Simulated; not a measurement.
Program: an electronic-structure code.

input.yaml

```yaml
accuracy: low
crystal:
  lattice:
    - [4.95289, 0.0, 0.0]
    - [-2.476445, 4.289329, 0.0]
    - [0.0, 0.0, 15.98952]
  atoms:
    - { symbol: Na, position: [-5.69e-06, -5.86e-06, 0.29659112] }
    - { symbol: Na, position: [-1.58e-06, 3.29e-06, 0.51784494] }
    - { symbol: Sr, position: [3.74e-06, -4.9e-07, 0.99005785] }
    - { symbol: Al, position: [0.33333325, 0.66666516, 0.84900807] }
    - { symbol: Al, position: [0.66666609, 0.3333322, 0.36229163] }
    - { symbol: Al, position: [0.66666853, 0.33333552, 0.14503407] }
    - { symbol: Al, position: [0.33333145, 0.6666706, 0.63630043] }
    - { symbol: B, position: [0.33333162, 0.66666282, 0.39294882] }
    - { symbol: B, position: [0.6666666, 0.33332977, 0.8983032] }
    - { symbol: B, position: [0.6666642, 0.33333724, 0.59596606] }
    - { symbol: B, position: [0.33333429, 0.66666676, 0.10428344] }
    - { symbol: O, position: [0.66667394, 0.3333435, 0.25244176] }
    - { symbol: O, position: [0.33333333, 0.66667297, 0.74553801] }
    - { symbol: O, position: [0.611387, 0.03107699, 0.59294953] }
    - { symbol: O, position: [0.41968264, 0.38861373, 0.5929508] }
    - { symbol: O, position: [0.96892357, 0.58031856, 0.59295041] }
    - { symbol: O, position: [0.38098761, 0.96740971, 0.10215165] }
    - { symbol: O, position: [0.58642226, 0.61901307, 0.10214958] }
    - { symbol: O, position: [0.03259149, 0.41357843, 0.10214978] }
    - { symbol: O, position: [0.36022997, 0.95932426, 0.39071668] }
    - { symbol: O, position: [0.59909402, 0.63976448, 0.39072021] }
    - { symbol: O, position: [0.04066982, 0.40090046, 0.39071967] }
    - { symbol: O, position: [0.58782021, 0.0244988, 0.9037067] }
    - { symbol: O, position: [0.43668112, 0.41217405, 0.90370373] }
    - { symbol: O, position: [0.97549634, 0.56331377, 0.90370548] }
basis:
  ecutwfc: 420.0
kpoints:
  mp_grid: { grid: [3, 3, 1] }
hamiltonian:
  xc: pbe
scf:
  occupations: { method: fermi_dirac, width: 0.05 }
  lower_state_search: "off"
  max_iter: 82
md:
  timestep: 6
  n_steps: 25
  ensemble: NVE
  temperature: 2400.0
  initial_velocities: maxwell_boltzmann
  seed: 378586
  friction: 0.02
```

Command:

```bash
$ dft run input.yaml --threads 2 --pin off --max-ram 5120MiB --backend cpu --events-out ev --progress --plain --runs-dir out
```

**Question.** What happens when this is run?

**Answer.** The program refused the input.

```
Error: YAML parse error: error: line 46 column 13: unknown variant `NVE`, expected one of nve, nve_milne, nvt_langevin, nvt_nose_hoover, npt_langevin
  --> <input>:46:13
   |
44 |   timestep: 6
45 |   n_steps: 25
46 |   ensemble: NVE
   |             ^ unknown variant `NVE`, expected one of nve, nve_milne, nvt_langevin, nvt_nose_hoover, npt_langevin
47 |   temperature: 2400.0
48 |   initial_velocities: maxwell_boltzmann
```

The PBE dynamics run behind this (25 atoms in its input) lasted 0.02 s of wall time on 2 threads of Intel Xeon Platinum 8488C (Sapphire Rapids). The host was shared, and the program was a development build.
